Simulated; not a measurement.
# YRh: stress in a strained cell

Aim: deform YRh (zz strain of +1 %) and compute stress, forces and field gradients with LAPW, PAW and all-electron datasets made for the crystal.

Program: an electronic-structure code. Level of theory: DFT PBEsol, scalar-relativistic. These are calculated values, not measurements.

**1. Starting point**

It takes space group Pm-3m (No. 221, cubic). Conventional cell: a = 3.407 Å, b = 3.407 Å, c = 3.407 Å, α = 90.00°, β = 90.00°, γ = 90.00°. Y (site symmetry m-3m) is surrounded by 8 Rh at 2.95 Å. Around Rh (site symmetry m-3m) lie 8 Y at 2.95 Å.

As a file:

```xyz
2
Lattice="3.4070 0.0000 0.0000 0.0000 3.4070 0.0000 0.0000 0.0000 3.4070" Properties=species:S:1:pos:R:3 pbc="T T T"
Y     1.7035    1.7035    1.7035
Rh    0.0000    0.0000    0.0000
```

Atoms are numbered in the order of the input: Y1, Rh2.

**2. The deformed structure**

Space group Pm-3m before, P4/mmm after.

**3. All-electron LAPW**

Input file input.yaml:

```yaml
crystal:
  lattice:
    - [3.407, 0.0, 0.0]
    - [0.0, 3.407, 0.0]
    - [0.0, 0.0, 3.44107]
  atoms:
    - { symbol: "Y", position: [0.5, 0.5, 0.5] }
    - { symbol: Rh, position: [0.0, 0.0, 0.0] }
kpoints:
  mp_grid: { grid: [11, 11, 11] }
  band_path:
    path:
      - [0.0, 0.0, 0.0]
      - [0.0, 0.5, 0.0]
      - [0.5, 0.5, 0.0]
      - [0.0, 0.0, 0.0]
      - [0.0, 0.0, 0.5]
      - [0.0, 0.5, 0.5]
      - [0.5, 0.5, 0.5]
      - [0.0, 0.0, 0.5]
      - [0.0, 0.5, 0.0]
    npoints: 5
scf:
  occupations: { method: fermi_dirac, width: 0.05 }
hamiltonian:
  xc: pbesol
  pseudopotentials: { kind: all_electron, lapw: { basis_error: 0.001 } }
output:
  forces: true
  stress: true
  eigenvalues: true
```

Started as:

```console
dft run input.yaml --threads 1 --pin off --max-ram 3072MiB --backend cpu --events-out ev --progress --plain --runs-dir out
```

What it wrote, cut to the lines that bear on the results:

```text
LAPW: plane waves up to 7.370 Å⁻¹, error target 1.0e-3 eV per atom; small_component_spin mean_spin; Y in spheres of 1.430 Å, 27 of its electrons in bands, Dirac shells []; Rh in spheres of 1.531 Å, 17 of its electrons in bands, Dirac shells []
[...]
Pseudopotentials: kind: all_electron
Pseudopotential: Y, LAPW, valence charge 27, Koelling and Harmon's equation, gaussian nucleus
Pseudopotential: Rh, LAPW, valence charge 17, Koelling and Harmon's equation, gaussian nucleus
Functional definition: PBEsol
[...]
Crystal: 2 atoms, lattice volume = 39.943 Å³
Basis set: ecut = 206.9392900591758 eV, 253 PW (Γ), exchange–correlation at level 2
Bands: 27, of which v1, the nominal top of the filled ones, is band 22 counted from 1 (21 counted from 0)
Symmetry: 16 space group operations
Space group: P4/mmm (ITA 123), of the structure as read, at distance tolerance 3.4e-5 Å
k-points: 126 of 1331
[...]
SCF iter   1: F=—  HF=-222190.976672 eV  |F-HF|=—  |Δ(HF+E_count)|=         —  Δρ=2.16e-2  dr2=1.37e-1  ethr=3.10e-4  ⟨swp⟩=2.6  Hψ=22967  notcnv=0
[...]
the basis was enlarged: its passes take 844.1 KiB over the memory plan, 1 of 1 planned eigensolver slots
[...]
SCF iter  11: F=-222190.515437 eV  HF=-222190.515437 eV  |F-HF|=3.45e-8  |Δ(HF+E_count)|=   1.41e-7  Δρ=8.18e-6  dr2=3.80e-8  ethr=3.37e-10  ⟨swp⟩=2.0  Hψ=10249  notcnv=0
[...]
NSCF: frozen V_eff on 41 k-points
SCF converged after 11 iterations
Free energy (F): -222190.515437 eV
[...]
E sigma→0 (E₀):  -222190.513077 eV
Entropy (-TS):   -0.004721 eV (-2.361 meV/atom)
Fermi energy:    17.263869 eV
[...]
--- Forces (eV/Å), atoms counted from 1 ---
  atom   1  Y     -0.00000000     0.00000000     0.00000000
  atom   2  Rh     0.00000000    -0.00000000     0.00000000
[...]
--- Stress (GPa, compression-positive) ---
       -3.184366       0.000000       0.000000
        0.000000      -3.184366       0.000000
        0.000000       0.000000      -4.244566
  P = ⅓ Tr σ = -3.5378 GPa (-35.378 kbar)
--- Band table (eV; the first three rows and the last of 126) ---
[...]
```

Wall time 34 s (1 thread of Arm Neoverse V2, shared host); peak memory 0.51 GiB.

This run gives: pressure -3.54 GPa; no gap.

**4. PAW with frozen cores**

Input file input.yaml:

```yaml
crystal:
  lattice:
    - [3.407, 0.0, 0.0]
    - [0.0, 3.407, 0.0]
    - [0.0, 0.0, 3.44107]
  atoms:
    - { symbol: "Y", position: [0.5, 0.5, 0.5] }
    - { symbol: Rh, position: [0.0, 0.0, 0.0] }
kpoints:
  mp_grid: { grid: [11, 11, 11] }
scf:
  occupations: { method: fermi_dirac, width: 0.05 }
hamiltonian:
  xc: pbesol
  pseudopotentials: { kind: paw }
output:
  forces: true
  stress: true
  eigenvalues: true
  efg: { contact_densities: true }
```

Started as:

```console
dft run input.yaml --threads 1 --pin off --max-ram 3072MiB --backend cpu --events-out ev --progress --plain --runs-dir out
```

What it wrote, cut to the lines that bear on the results:

```text
Y, Rh: output.efg is read without spin–orbit coupling, which moves field gradients at and beside such atoms by some per cent and up to a factor of two; PAW files take it under magnetization.noncollinear and magnetization.spin_orbit
[...]
Pseudopotentials: kind: paw
Pseudopotential: Y, paw, valence charge 11, recommended cutoff 420 eV (normal)
Pseudopotential: Rh, paw, valence charge 17, recommended cutoff 420 eV (normal)
[... 1 set-up line as earlier in the session ...]
[...]
Crystal: 2 atoms, lattice volume = 39.943 Å³
Basis set: ecut = 420 eV, 751 PW (Γ), exchange–correlation on 48×48×48 points (8 copies of the dense FFT grid, shifted against one another)
Bands: 18, of which v1, the nominal top of the filled ones, is band 14 counted from 1 (13 counted from 0)
[... 2 set-up lines as earlier in the session ...]
k-points: 126 of 1331
[...]
  atom   1  Y      0.00000000     0.00000000     0.00000000
  atom   2  Rh    -0.00000000     0.00000000     0.00000000
[...]
--- Stress (GPa, compression-positive) ---
       -3.184937       0.000000       0.000000
        0.000000      -3.184937       0.000000
        0.000000       0.000000      -4.246017
  P = ⅓ Tr σ = -3.5386 GPa (-35.386 kbar)
--- PAW observables at the nuclei: V_zz in 10²¹ V/m², potentials from the cell's mean, atoms counted from 1 ---
  atom   1  Y  V_zz =    -0.506219   η = 0.0000   by run symmetry: allowed
            electrostatic potential = -5721.698804 V   contact ρ = 443166.535860 e/Å³
  atom   2  Rh V_zz =    +0.904517   η = 0.0000   by run symmetry: allowed
            electrostatic potential = -7022.982653 V   contact ρ = 788684.037303 e/Å³
--- Band table (eV; the first three rows and the last of 126) ---
  k-point 0: bands = ["-62.5985", "-30.5357", "-30.5257", "-30.5257", "-26.7275", "-6.5794", "-6.5692", "-6.5692", "9.4308", "11.4534", "11.4732", "13.6595", "13.6595", "13.7135", "17.4700", "17.5640", "21.1957", "21.1957"]
[...]
```

Run time: 5.6 s. Hardware: 1 thread of Arm Neoverse V2, shared host; peak memory 0.41 GiB.

In short: pressure -3.54 GPa; no gap; Vzz Y1 -0.51 (η = 0.00), Rh2 0.90 (η = 0.00) (10²¹ V/m²).

**5. Datasets made for this crystal**

input.yaml: that of step 4 with these lines changed.

```diff
@@ -14,3 +14,3 @@
   xc: pbesol
-  pseudopotentials: { kind: paw }
+  pseudopotentials: { kind: all_electron, datasets: crystal }
 output:
```

Started as:

```console
dft run input.yaml --threads 1 --pin off --max-ram 3072MiB --backend cpu --events-out ev --progress --plain --runs-dir out
```

What it wrote, cut to the lines that bear on the results:

```text
[...]
band count auto-derived: 21 (N_el = 28.0; filled up to band 14; 18 by the electrons, moments and atoms)
Y, Rh: output.efg is read without spin–orbit coupling, which moves field gradients at and beside such atoms by some per cent and up to a factor of two; PAW files take it under magnetization.noncollinear and magnetization.spin_orbit
[...]
[... 1 set-up line as earlier in the session ...]
Pseudopotential: Y, paw, valence charge 11, recommended cutoff 240 eV (normal), Koelling and Harmon's equation, gaussian nucleus
Pseudopotential: Rh, paw, valence charge 17, recommended cutoff 240 eV (normal), Koelling and Harmon's equation, gaussian nucleus
[... 1 set-up line as earlier in the session ...]
[...]
Crystal: 2 atoms, lattice volume = 39.943 Å³
Basis set: ecut = 240 eV, 341 PW (Γ), exchange–correlation on 36×36×36 points (8 copies of the dense FFT grid, shifted against one another)
[...]
  atom   1  Y      0.00000000    -0.00000000     0.00000000
  atom   2  Rh     0.00000000     0.00000000     0.00000000
[...]
--- Stress (GPa, compression-positive) ---
       -3.184349       0.000000       0.000000
        0.000000      -3.184349       0.000000
        0.000000       0.000000      -4.244571
  P = ⅓ Tr σ = -3.5378 GPa (-35.378 kbar)
--- PAW observables at the nuclei: V_zz in 10²¹ V/m², potentials from the cell's mean, atoms counted from 1 ---
  atom   1  Y  V_zz =    -0.500538   η = 0.0000   by run symmetry: allowed
            electrostatic potential = -5719.751877 V   contact ρ = 443231.368986 e/Å³
  atom   2  Rh V_zz =    +0.914207   η = 0.0000   by run symmetry: allowed
            electrostatic potential = -7021.142778 V   contact ρ = 788706.172970 e/Å³
--- Band table (eV; the first three rows and the last of 126) ---
  k-point 0: bands = ["-60.6414", "-28.5735", "-28.5638", "-28.5638", "-24.7714", "-4.6226", "-4.6122", "-4.6122", "11.3879", "13.4092", "13.4290", "15.6159", "15.6159", "15.6699", "19.4280", "19.5220", "23.1542", "23.1542", "23.1683"]
[...]
```

Wall time 15 s (1 thread of Arm Neoverse V2, shared host); peak memory 0.55 GiB.

In short: pressure -3.54 GPa; no gap; Vzz Y1 -0.50 (η = 0.00), Rh2 0.91 (η = 0.00) (10²¹ V/m²).

**6. Side by side**

Stress (GPa, compression positive):

| method | xx | yy | zz | yz | xz | xy |
| --- | --- | --- | --- | --- | --- | --- |
| LAPW | -3.18 | -3.18 | -4.24 | 0.00 | 0.00 | 0.00 |
| PAW | -3.18 | -3.18 | -4.25 | 0.00 | 0.00 | 0.00 |
| crystal datasets | -3.18 | -3.18 | -4.24 | 0.00 | 0.00 | 0.00 |

```
          method  pressure (GPa)  Vzz Y1 (10²¹ V/m²)  Vzz Rh2 (10²¹ V/m²)  SCF cycles, all passes
            LAPW           -3.54                   –                    –                      11
             PAW           -3.54               -0.51                 0.90                       6
crystal datasets           -3.54               -0.50                 0.91                       9
```

**7. Results**

| quantity | value |
| --- | --- |
| pressure | LAPW -3.54, PAW -3.54, crystal datasets -3.54 GPa |
| largest shear or deviatoric stress (LAPW) | 0.71 GPa |

The largest part of the stress beyond the pressure is 0.71 GPa in size, in the zz component; the atoms are carried along and not relaxed. No run of the undeformed cell stands beside it, so the pressure holds what the given cell had before the change. PAW: stress within 0.01 GPa of LAPW. Crystal datasets: stress within 0.01 GPa of LAPW.
